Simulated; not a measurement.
Here is a calculation.

File input.yaml:

```yaml
crystal:
  lattice:
    - [2.6414918477, -0.0264149185, 0.0]
    - [-1.3436219142, 2.3008065032, 0.0]
    - [0.0, 0.0, 4.400949]
  atoms:
    - { symbol: Zn, position: [0.3333333333, 0.6666666667, 0.0] }
    - { symbol: Mn, position: [0.6666666667, 0.3333333333, 0.5], spin: 4.0 }
kpoints:
  mp_grid: { grid: [8, 8, 5] }
scf:
  occupations: { method: fermi_dirac, width: 0.05 }
hamiltonian:
  xc: pbe
  pseudopotentials: { kind: all_electron, lapw: { basis_error: 0.001 } }
magnetization:
  spin_polarized: true
output:
  forces: true
  stress: true
relax:
  f_tol: 0.005
  max_steps: 60
```

Potentials or basis: all-electron LAPW, scalar-relativistic.

Command:

```console
$ dft run input.yaml --threads 2 --pin off --max-ram 6144MiB --backend cpu --events-out ev --progress --plain --runs-dir out
```

Problem. Estimate the absolute moment.

Solution. 2.38 μB per cell.

Problem. Estimate the net moment.

Solution. 2.18 μB per cell.

Problem. What does it give for the energy gained by relaxing?

Solution. 0.2 meV/atom.

Problem. What does it give for the site moments?

Solution. Zn -0.06; Mn +2.23 μB.

Step by step:
```csv
step,energy change (eV),largest force (eV/Å)
1,0.0000,0.0386
2,-0.0003,0.0224
3,-0.0005,0.0007
```

Caveat: the k mesh is thin for a metal, which can move the energy by tens of meV per atom.

Timing: the PBE relaxation behind this (2 atoms in its input) took 42 s of wall time on 2 threads of AMD EPYC 9R45 (Zen 5), with a peak memory of 0.65 GiB. The host was shared, and the program was a development build.
